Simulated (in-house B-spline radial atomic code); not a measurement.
**Sc: ionisation energy by several methods**

Wanted: one ionisation energy, Sc to configuration [Ar] 3d1 4s1, up the ladder of functionals.

The numbers are computed with in-house B-spline radial atomic code version 1 (non-relativistic, several functionals, spin-polarised, exact exchange averaged over the configuration; spherical all-electron atom at the radial basis limit), except any that are marked as measured or tabulated.

## Step 1: Starting point

```
element       : scandium (Z = 21)
charge        : 0
electrons     : 21
configuration : [Ar] 3d1 4s2
nucleus       : point
```

Outer shells as boxes (Hund's rule):

[Ar] 3d1 4s2
```
[Ar] core
3d [↑ ][  ][  ][  ][  ]
4s [↑↓]
```

Where spins are not typed, each open shell is filled with up spins first.

## Step 2: HSE06, a range-separated hybrid

Settings of the run:

```ini
Z = 21
electrons = 21.0
configuration = [Ar] 3d1 4s2
hamiltonian = nr
method = hse06
spin_polarised = True
exact_exchange = averaged over the configuration
```

The run is started by

```sh
$ python run_scf.py task.json out
```

One command runs all members of the session, one after another, from task.json.

## Step 3: M06-2X, a global hybrid

Settings: those of step 2 with these lines changed.

```diff
@@ -4,3 +4,3 @@
 hamiltonian = nr
-method = hse06
+method = m062x
 spin_polarised = True
```

## Step 4: BHandHLYP, a global hybrid

Settings: those of step 3 with these lines changed.

```diff
@@ -4,3 +4,3 @@
 hamiltonian = nr
-method = m062x
+method = bhandhlyp
 spin_polarised = True
```

## Step 5: B97-1, a global hybrid

Settings: those of step 4 with these lines changed.

```diff
@@ -4,3 +4,3 @@
 hamiltonian = nr
-method = bhandhlyp
+method = b97_1
 spin_polarised = True
```

## Step 6: PBE0, a global hybrid

Settings: those of step 5 with these lines changed.

```diff
@@ -4,3 +4,3 @@
 hamiltonian = nr
-method = b97_1
+method = pbe0
 spin_polarised = True
```

**Question.** The tabulated ionisation energy is 6.56149 ± 6e-05 eV (measured; NIST Atomic Spectra Database). What does each method give, and which comes nearest?

The runs gave:

| method | rung | total energy (hartree) | ΔSCF (eV) | −ε highest (eV) | ΔSCF less tabulated (eV) |
| --- | --- | --- | --- | --- | --- |
| M06-2X | global hybrid | -760.6361 | 6.798 | 5.195 (4s up) | +0.237 |
| BHandHLYP | global hybrid | -760.6262 | 6.340 | 5.045 (4s down) | -0.222 |
| B97-1 | global hybrid | -760.5525 | 6.642 | 4.454 (4s down) | +0.081 |
| PBE0 | global hybrid | -760.4307 | 6.321 | 4.580 (4s down) | -0.241 |
| HSE06 | range-separated hybrid | -760.4531 | 6.322 | 4.221 (4s down) | -0.239 |

The tabulated ionisation energy is 6.56149 ± 6e-05 eV (measured; NIST Atomic Spectra Database). B97-1 comes nearest (+0.081 eV) and PBE0 is farthest (-0.241 eV, 3.7 %). These runs lack relativity altogether, which can outweigh the gaps between the methods, so the nearest may be so by luck. Open shells are averaged (over orientations, and over spins where the run is restricted), while tables refer to the lowest levels.

**Sources of the measured values.**

NIST Atomic Spectra Database reports: ionisation energy of Sc 6.56149 eV.

Time and hardware: 5 timed runs behind this needed 0.2 to 0.48 s of wall time each (median 0.28 s), on one thread (processor not recorded).
